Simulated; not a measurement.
# Ta2Si: one atom moved over a plane

This session takes Ta2Si and sets out to map the energy of atom 5 (Si) over a plane.

Computed with an electronic-structure code (DFT PBEsol, scalar-relativistic, plane waves, PAW, unless a step's input says otherwise).

### Step 1. The starting structure

The structure is tetragonal, space group I4/mcm (No. 140). Conventional cell: a = 6.137 Å, b = 6.137 Å, c = 5.040 Å, α = 90.00°, β = 90.00°, γ = 90.00°. Ta (site symmetry m2m) is surrounded by 4 Si at 2.62 Å and 3 Ta at 2.83 to 2.94 Å. Si (site symmetry 422) is surrounded by 2 Si at 2.52 Å and 8 Ta at 2.62 Å.

Structure file:

```cif
data_structure
_symmetry_space_group_name_H-M 'I4/mcm'
_symmetry_Int_Tables_number 140
_cell_length_a 6.1368
_cell_length_b 6.1368
_cell_length_c 5.0398
_cell_angle_alpha 90.000
_cell_angle_beta 90.000
_cell_angle_gamma 90.000
_cell_volume 189.80
loop_
_atom_site_label
_atom_site_type_symbol
_atom_site_symmetry_multiplicity
_atom_site_Wyckoff_symbol
_atom_site_fract_x
_atom_site_fract_y
_atom_site_fract_z
_atom_site_occupancy
Ta1 Ta 8 h 0.33693 0.16307 0.50000 1
Si1 Si 4 a 0.00000 0.00000 0.25000 1
```

It goes back to an entry of the Materials Project, which need not be the stable form.

This cell was relaxed beforehand with the same method: volume 15.82 Å³/atom, gap on the mesh none (metal).

### Step 2. The reference cell

The reference gives a free energy of -40472.6375 eV, pressure 0.00 GPa, largest force 0.007 eV/Å and gap on the mesh none (metal). It was computed beforehand with the settings of the runs below.

### Step 3. Setting up one atom moved over a plane

Atom 5 (Si) is moved by p along (0.000, 1.000, 0.000) and q along (0.000, 0.000, 1.000) (Å), all else fixed; its images in the other cells move with it. Points alike by symmetry are run once.

### Step 4. At p = -0.200, q = -0.200

input.yaml

```yaml
crystal:
  lattice:
    - [-3.0683767195, 3.0683767195, 2.5198993614]
    - [3.0683767195, -3.0683767195, 2.5198993614]
    - [3.0683767195, 3.0683767195, -2.5198993614]
  atoms:
    - { symbol: Ta, position: [0.6630661939, 0.8369338061, 0.5] }
    - { symbol: Ta, position: [0.8369338061, 0.3369338061, 0.1738676123] }
    - { symbol: Ta, position: [0.3369338061, 0.1630661939, 0.5] }
    - { symbol: Ta, position: [0.1630661939, 0.6630661939, 0.8261323878] }
    - { symbol: Si, position: [0.1777253532, 0.2103158755, -0.0325905223] }
    - { symbol: Si, position: [0.75, 0.75, 0.0] }
basis:
  ecutwfc: 420
kpoints:
  mp_grid: { grid: [12, 12, 12] }
hamiltonian:
  xc: pbesol
scf:
  occupations: { method: gaussian, width: 0.15 }
output:
  forces: true
  stress: true
  eigenvalues: true
```

Started as:

```console
> dft run input.yaml --threads 2 --pin off --max-ram 5120MiB --backend cpu --events-out ev --progress --plain --runs-dir out
```

Output (excerpt; [...] marks lines left out):

```text
Warning: RAYON_NUM_THREADS=2 ignored (pool sized by the plan → 2); use --threads N
[...]
Pseudopotentials: kind: paw
Pseudopotential: Ta, paw, valence charge 13, recommended cutoff 420 eV (normal), Ta.paw
Pseudopotential: Si, paw, valence charge 4, recommended cutoff 420 eV (normal), Si.paw
Functional definition: PBEsol
[...]
Crystal: 6 atoms, lattice volume = 94.899 Å³
Basis set: ecut = 420 eV, 1881 PW (Γ), exchange–correlation on 72×72×72 points (8 copies of the dense FFT grid, shifted against one another)
Bands: 36, of which v1, the nominal top of the filled ones, is band 30 counted from 1 (29 counted from 0)
Symmetry: 1 space group operations
Space group: P1 (ITA 1), of the structure as read, at distance tolerance 4.6e-5 Å
k-points: 868 of 1728 (time reversal used)
[...]
SCF iter   1: F=—  HF=-40472.012018 eV  |F-HF|=—  |Δ(HF+E_count)|=         —  Δρ=3.61e-3  dr2=9.06e-3  ethr=1.77e-3  ⟨swp⟩=5.3  Hψ=130406  notcnv=0
[...]
SCF iter   6: F=-40472.010271 eV  HF=-40472.010271 eV  |F-HF|=2.68e-8  |Δ(HF+E_count)|=   3.21e-7  Δρ=6.46e-6  dr2=4.82e-8  ethr=1.67e-10  ⟨swp⟩=7.3  Hψ=144322  notcnv=0
[...]
SCF converged after 6 iterations
Free energy (F): -40472.010271 eV
[...]
E sigma→0 (E₀):  -40471.992058 eV
Entropy (-TS):   -0.036426 eV (-6.071 meV/atom)
Fermi energy:    17.676241 eV
[...]
--- Forces (eV/Å), atoms counted from 1 ---
  atom   1  Ta    -1.23512544    -1.96648123    -1.36299835
  atom   2  Ta     1.09924403    -0.94192254    -0.91916147
  atom   3  Ta     0.01802158    -0.30475088     0.08311844
  atom   4  Ta     0.09056653    -0.30877889     0.19883768
  atom   5  Si     0.04796127     3.42220019     3.06443026
  atom   6  Si    -0.02066919     0.09972612    -1.06422565
[...]
--- Stress (GPa, compression-positive) ---
        1.892646       0.555556       0.650791
        0.555554       2.496028       1.554283
        0.650791       1.554284       3.134212
  P = ⅓ Tr σ = 2.5076 GPa (25.076 kbar)
--- Band table (eV; the first three rows and the last of 868) ---
[...]
```

It took 36 s on 2 threads of AMD EPYC 9R45 (Zen 5), shared host; peak memory 2.1 GiB.

### Step 5. At p = -0.200, q = 0.000

input.yaml: that of step 4 with these lines changed.

```diff
@@ -10,3 +10,3 @@
     - { symbol: Ta, position: [0.1630661939, 0.6630661939, 0.8261323878] }
-    - { symbol: Si, position: [0.1777253532, 0.2103158755, -0.0325905223] }
+    - { symbol: Si, position: [0.2174094777, 0.25, -0.0325905223] }
     - { symbol: Si, position: [0.75, 0.75, 0.0] }
```

Started as:

```console
> dft run input.yaml --threads 2 --pin off --max-ram 5120MiB --backend cpu --events-out ev --progress --plain --runs-dir out
```

Output (excerpt; [...] marks lines left out):

```text
Warning: RAYON_NUM_THREADS=2 ignored (pool sized by the plan → 2); use --threads N
[...]
Pseudopotentials: kind: paw
Pseudopotential: Ta, paw, valence charge 13, recommended cutoff 420 eV (normal), Ta.paw
Pseudopotential: Si, paw, valence charge 4, recommended cutoff 420 eV (normal), Si.paw
Functional definition: PBEsol
[...]
Crystal: 6 atoms, lattice volume = 94.899 Å³
Basis set: ecut = 420 eV, 1881 PW (Γ), exchange–correlation on 72×72×72 points (8 copies of the dense FFT grid, shifted against one another)
Bands: 36, of which v1, the nominal top of the filled ones, is band 30 counted from 1 (29 counted from 0)
Symmetry: 2 space group operations
Space group: C2 (ITA 5), of the structure as read, at distance tolerance 4.6e-5 Å
k-points: 476 of 1728 (time reversal used)
[...]
SCF iter   1: F=—  HF=-40472.312808 eV  |F-HF|=—  |Δ(HF+E_count)|=         —  Δρ=3.55e-3  dr2=9.22e-3  ethr=1.77e-3  ⟨swp⟩=5.3  Hψ=71288  notcnv=0
[...]
SCF iter   6: F=-40472.310954 eV  HF=-40472.310954 eV  |F-HF|=2.06e-8  |Δ(HF+E_count)|=   2.32e-7  Δρ=5.98e-6  dr2=3.93e-8  ethr=1.67e-10  ⟨swp⟩=7.3  Hψ=78641  notcnv=0
[...]
SCF converged after 6 iterations
Free energy (F): -40472.310954 eV
[...]
E sigma→0 (E₀):  -40472.292766 eV
Entropy (-TS):   -0.036376 eV (-6.063 meV/atom)
Fermi energy:    17.683113 eV
[...]
--- Forces (eV/Å), atoms counted from 1 ---
  atom   1  Ta    -0.64285743    -1.05040106    -0.79229792
  atom   2  Ta     0.46507956    -0.61879664    -0.50563501
  atom   3  Ta    -0.46507956    -0.61879664     0.50563501
  atom   4  Ta     0.64285743    -1.05040106     0.79229792
  atom   5  Si     0.00000000     3.28626285     0.00000000
  atom   6  Si     0.00000000     0.05213364     0.00000000
[...]
--- Stress (GPa, compression-positive) ---
        0.961464       0.000000       0.671143
        0.000000       1.551112       0.000000
        0.671143       0.000000       1.246999
  P = ⅓ Tr σ = 1.2532 GPa (12.532 kbar)
--- Band table (eV; the first three rows and the last of 476) ---
[...]
```

Run time: 20 s. Hardware: 2 threads of AMD EPYC 9R45 (Zen 5), shared host; peak memory 1.3 GiB.

### Step 6. p = 0.000, q = -0.200

input.yaml: that of step 5 with these lines changed.

```diff
@@ -10,3 +10,3 @@
     - { symbol: Ta, position: [0.1630661939, 0.6630661939, 0.8261323878] }
-    - { symbol: Si, position: [0.2174094777, 0.25, -0.0325905223] }
+    - { symbol: Si, position: [0.2103158755, 0.2103158755, 0.0] }
     - { symbol: Si, position: [0.75, 0.75, 0.0] }
```

Started as:

```console
> dft run input.yaml --threads 2 --pin off --max-ram 5120MiB --backend cpu --events-out ev --progress --plain --runs-dir out
```

Output (excerpt; [...] marks lines left out):

```text
[...]
SCF converged after 6 iterations
Free energy (F): -40472.349877 eV
[...]
E sigma→0 (E₀):  -40472.331407 eV
Entropy (-TS):   -0.036939 eV (-6.156 meV/atom)
Fermi energy:    17.688041 eV
[...]
--- Forces (eV/Å), atoms counted from 1 ---
  atom   1  Ta    -0.45969818    -0.53144548    -0.45398616
  atom   2  Ta     0.53144548    -0.45969818    -0.45398616
  atom   3  Ta     0.45969818     0.53144548    -0.45398616
  atom   4  Ta    -0.53144548     0.45969818    -0.45398616
  atom   5  Si     0.00000000    -0.00000000     2.94035685
  atom   6  Si    -0.00000000     0.00000000    -1.12441116
[...]
--- Stress (GPa, compression-positive) ---
        0.766072       0.000000       0.000000
       -0.000000       0.766072       0.000000
        0.000000       0.000000       2.164516
  P = ⅓ Tr σ = 1.2322 GPa (12.322 kbar)
--- Band table (eV; the first three rows and the last of 242) ---
[...]
```

It took 9.8 s on 2 threads of AMD EPYC 9R45 (Zen 5), shared host; peak memory 0.86 GiB.

### Step 7. At p = -0.200, q = -0.100

input.yaml: that of step 6 with these lines changed.

```diff
@@ -10,3 +10,3 @@
     - { symbol: Ta, position: [0.1630661939, 0.6630661939, 0.8261323878] }
-    - { symbol: Si, position: [0.2103158755, 0.2103158755, 0.0] }
+    - { symbol: Si, position: [0.1975674154, 0.2301579377, -0.0325905223] }
     - { symbol: Si, position: [0.75, 0.75, 0.0] }
```

Started as:

```console
> dft run input.yaml --threads 2 --pin off --max-ram 5120MiB --backend cpu --events-out ev --progress --plain --runs-dir out
```

Output (excerpt; [...] marks lines left out):

```text
Warning: RAYON_NUM_THREADS=2 ignored (pool sized by the plan → 2); use --threads N
[...]
Pseudopotentials: kind: paw
Pseudopotential: Ta, paw, valence charge 13, recommended cutoff 420 eV (normal), Ta.paw
Pseudopotential: Si, paw, valence charge 4, recommended cutoff 420 eV (normal), Si.paw
Functional definition: PBEsol
[...]
Crystal: 6 atoms, lattice volume = 94.899 Å³
Basis set: ecut = 420 eV, 1881 PW (Γ), exchange–correlation on 72×72×72 points (8 copies of the dense FFT grid, shifted against one another)
Bands: 36, of which v1, the nominal top of the filled ones, is band 30 counted from 1 (29 counted from 0)
Symmetry: 1 space group operations
Space group: P1 (ITA 1), of the structure as read, at distance tolerance 4.6e-5 Å
k-points: 868 of 1728 (time reversal used)
[...]
SCF iter   1: F=—  HF=-40472.238672 eV  |F-HF|=—  |Δ(HF+E_count)|=         —  Δρ=3.57e-3  dr2=9.19e-3  ethr=1.77e-3  ⟨swp⟩=5.3  Hψ=130256  notcnv=0
[...]
SCF iter   6: F=-40472.236845 eV  HF=-40472.236845 eV  |F-HF|=2.23e-8  |Δ(HF+E_count)|=   2.53e-7  Δρ=6.11e-6  dr2=4.16e-8  ethr=1.67e-10  ⟨swp⟩=7.2  Hψ=143449  notcnv=0
[...]
SCF converged after 6 iterations
Free energy (F): -40472.236845 eV
[...]
E sigma→0 (E₀):  -40472.218651 eV
Entropy (-TS):   -0.036388 eV (-6.065 meV/atom)
Fermi energy:    17.681358 eV
[...]
--- Forces (eV/Å), atoms counted from 1 ---
  atom   1  Ta    -0.93696021    -1.49043779    -1.08636986
  atom   2  Ta     0.76693683    -0.78176445    -0.71699182
  atom   3  Ta    -0.20171776    -0.45799728     0.29222834
  atom   4  Ta     0.35871080    -0.65471585     0.49272545
  atom   5  Si     0.02381781     3.32150039     1.48912212
  atom   6  Si    -0.01078796     0.06341358    -0.47071484
[...]
--- Stress (GPa, compression-positive) ---
        1.197771       0.276363       0.666105
        0.276362       1.790762       0.817275
        0.666105       0.817275       1.706541
  P = ⅓ Tr σ = 1.5650 GPa (15.650 kbar)
--- Band table (eV; the first three rows and the last of 868) ---
[...]
```

Wall time 35 s (2 threads of AMD EPYC 9R45 (Zen 5), shared host); peak memory 2.1 GiB.

### Step 8. Changing settings: occupations.method tetrahedron, preconditioner local_kerker, width left out

input.yaml: that of step 7 with these lines changed.

```diff
@@ -19,6 +19,7 @@
 scf:
-  occupations: { method: gaussian, width: 0.15 }
+  occupations: { method: tetrahedron }
+  mixing: { preconditioner: local_kerker }
 output:
   forces: true
+  eigenvalues: true
   stress: true
-  eigenvalues: true
```

Started as:

```console
> dft run input.yaml --threads 2 --pin off --max-ram 5120MiB --backend cpu --events-out ev --progress --plain --runs-dir out
```

Output (excerpt; [...] marks lines left out):

```text
Warning: output.forces, output.stress, relax.cell or npt_langevin: where a Kohn–Sham band that disperses or a degenerate level is filled in part under the method tetrahedron, the forces or the stress that this run publishes need not agree with its energy (scf.occupations.method in the [...]
Warning: RAYON_NUM_THREADS=2 ignored (pool sized by the plan → 2); use --threads N
[...]
Pseudopotentials: kind: paw
Pseudopotential: Ta, paw, valence charge 13, recommended cutoff 420 eV (normal), Ta.paw
Pseudopotential: Si, paw, valence charge 4, recommended cutoff 420 eV (normal), Si.paw
Functional definition: PBEsol
[...]
Crystal: 6 atoms, lattice volume = 94.899 Å³
Basis set: ecut = 420 eV, 1881 PW (Γ), exchange–correlation on 72×72×72 points (8 copies of the dense FFT grid, shifted against one another)
Bands: 36, of which v1, the nominal top of the filled ones, is band 30 counted from 1 (29 counted from 0)
Symmetry: 1 space group operations
Space group: P1 (ITA 1), of the structure as read, at distance tolerance 4.6e-5 Å
[...]
SCF converged after 6 iterations
Stability not checked: this state was not tested for a lower state beside it, because cold or Methfessel-Paxton smearing, or corrected tetrahedra, fill the levels in a way that the test cannot read (fill_not_monotonic; see scf.lower_state_search)
Free energy (F): -40472.219193 eV
[...]
E sigma→0 (E₀):  -40472.219193 eV
Entropy (-TS):   -0.000001 eV (-0.000 meV/atom)
Fermi energy:    17.700438 eV
[...]
--- Forces (eV/Å), atoms counted from 1 ---
  atom   1  Ta    -0.95048571    -1.46663218    -1.09527124
  atom   2  Ta     0.74624623    -0.79977311    -0.72151553
  atom   3  Ta    -0.18554347    -0.47927619     0.30078528
  atom   4  Ta     0.37812976    -0.63529158     0.49913318
  atom   5  Si     0.02334602     3.31157904     1.48830314
  atom   6  Si    -0.01169844     0.06942620    -0.47143322
[...]
--- Stress (GPa, compression-positive) ---
        1.134467       0.263733       0.765246
        0.263732       1.753382       0.812723
        0.765246       0.812724       1.626955
  P = ⅓ Tr σ = 1.5049 GPa (15.049 kbar)
--- Band table (eV; the first three rows and the last of 868) ---
[...]
```

It took 36 s on 2 threads of AMD EPYC 9R45 (Zen 5), shared host; peak memory 2.1 GiB.

| run | ending | energy change | pressure (GPa) | gap (eV) | force (eV/Å) | cycles | time |
| --- | --- | --- | --- | --- | --- | --- | --- |
| step 7 | converged | 0 | 1.6 | 0.00 | 3.64 | 6 | 35 s |
| variant | converged | -0.1 meV/atom (σ→0) | 1.5 | 0.00 | 3.63 | 6 | 36 s |

Changing the smearing and mixing leaves the energy as it was (-0.1 meV/atom).

### Step 9. p = -0.100, q = -0.200

input.yaml: that of step 7 with these lines changed.

```diff
@@ -10,3 +10,3 @@
     - { symbol: Ta, position: [0.1630661939, 0.6630661939, 0.8261323878] }
-    - { symbol: Si, position: [0.1975674154, 0.2301579377, -0.0325905223] }
+    - { symbol: Si, position: [0.1940206143, 0.2103158755, -0.0162952612] }
     - { symbol: Si, position: [0.75, 0.75, 0.0] }
```

Started as:

```console
> dft run input.yaml --threads 2 --pin off --max-ram 5120MiB --backend cpu --events-out ev --progress --plain --runs-dir out
```

Output (excerpt; [...] marks lines left out):

```text
[...]
SCF converged after 6 iterations
Free energy (F): -40472.265470 eV
[...]
E sigma→0 (E₀):  -40472.247073 eV
Entropy (-TS):   -0.036794 eV (-6.132 meV/atom)
Fermi energy:    17.685127 eV
[...]
--- Forces (eV/Å), atoms counted from 1 ---
  atom   1  Ta    -0.79451173    -1.16542961    -0.85075554
  atom   2  Ta     0.82097233    -0.73593286    -0.70552510
  atom   3  Ta     0.20715154     0.04717611    -0.14886413
  atom   4  Ta    -0.22919438     0.11145147    -0.15619178
  atom   5  Si     0.00598569     1.69148368     2.97042209
  atom   6  Si    -0.01039423     0.05123879    -1.10908633
[...]
--- Stress (GPa, compression-positive) ---
        1.046559       0.137389       0.250152
        0.137388       1.203116       0.751475
        0.250152       0.751475       2.402926
  P = ⅓ Tr σ = 1.5509 GPa (15.509 kbar)
--- Band table (eV; the first three rows and the last of 868) ---
[...]
```

It took 34 s on 2 threads of AMD EPYC 9R45 (Zen 5), shared host; peak memory 2.1 GiB.

### Step 10. The same system, input altered

input.yaml: that of step 9 with these lines changed.

```diff
@@ -19,6 +19,7 @@
 scf:
-  occupations: { method: gaussian, width: 0.15 }
+  occupations: { method: methfessel_paxton, width: 1.0 }
+  max_iter: 100
 output:
   forces: true
+  eigenvalues: true
   stress: true
-  eigenvalues: true
```

Started as:

```console
> dft run input.yaml --threads 2 --pin off --max-ram 5120MiB --backend cpu --events-out ev --progress --plain --runs-dir out
```

Output (excerpt; [...] marks lines left out):

```text
Warning: RAYON_NUM_THREADS=2 ignored (pool sized by the plan → 2); use --threads N
band count auto-derived: 40 (N_el = 60.0; filled up to band 30; 36 by the electrons, moments and atoms)
[...]
Pseudopotentials: kind: paw
Pseudopotential: Ta, paw, valence charge 13, recommended cutoff 420 eV (normal), Ta.paw
Pseudopotential: Si, paw, valence charge 4, recommended cutoff 420 eV (normal), Si.paw
Functional definition: PBEsol
[...]
Crystal: 6 atoms, lattice volume = 94.899 Å³
Basis set: ecut = 420 eV, 1881 PW (Γ), exchange–correlation on 72×72×72 points (8 copies of the dense FFT grid, shifted against one another)
Bands: 40, of which v1, the nominal top of the filled ones, is band 30 counted from 1 (29 counted from 0)
Symmetry: 1 space group operations
Space group: P1 (ITA 1), of the structure as read, at distance tolerance 4.6e-5 Å
k-points: 868 of 1728 (time reversal used)
[...]
SCF converged after 6 iterations
Stability not checked: this state was not tested for a lower state beside it, because cold or Methfessel-Paxton smearing, or corrected tetrahedra, fill the levels in a way that the test cannot read (fill_not_monotonic; see scf.lower_state_search)
Free energy (F): -40472.255809 eV
[...]
E sigma→0 (E₀):  -40472.260041 eV
Entropy (-TS):   0.016925 eV (2.821 meV/atom)
Fermi energy:    17.651075 eV
[...]
--- Forces (eV/Å), atoms counted from 1 ---
  atom   1  Ta    -0.67445651    -1.27646438    -0.84225124
  atom   2  Ta     0.93260255    -0.61958913    -0.70545553
  atom   3  Ta     0.08892595     0.15951828    -0.15671870
  atom   4  Ta    -0.34345924    -0.00772292    -0.15706561
  atom   5  Si     0.00599572     1.70034847     2.96062114
  atom   6  Si    -0.00960998     0.04390281    -1.09912914
[...]
--- Stress (GPa, compression-positive) ---
        1.082483       0.138256       0.166194
        0.138256       1.240340       0.751346
        0.166194       0.751346       1.991253
  P = ⅓ Tr σ = 1.4380 GPa (14.380 kbar)
--- Band table (eV; the first three rows and the last of 868) ---
[...]
```

It took 36 s on 2 threads of AMD EPYC 9R45 (Zen 5), shared host; peak memory 2.3 GiB.

### Step 11. A look at that input

This run ends as converged. Convergence says nothing about whether the input makes sense.

In the input, scf.occupations.method is methfessel_paxton; scf.occupations.width is 1.0. 

The way back: set scf.occupations.method to gaussian and scf.occupations.width to 0.15.

| run | ending | energy change | pressure (GPa) | gap (eV) | force (eV/Å) | cycles | time |
| --- | --- | --- | --- | --- | --- | --- | --- |
| step 9 | converged | 0 | 1.6 | 0.00 | 3.42 | 6 | 34 s |
| altered | converged | -2.2 meV/atom (σ→0) | 1.4 | 0.00 | 3.41 | 6 | 36 s |

Changing the smearing moves the energy by -2.2 meV/atom (σ→0 values).

(Continued in part 2 of 2.)
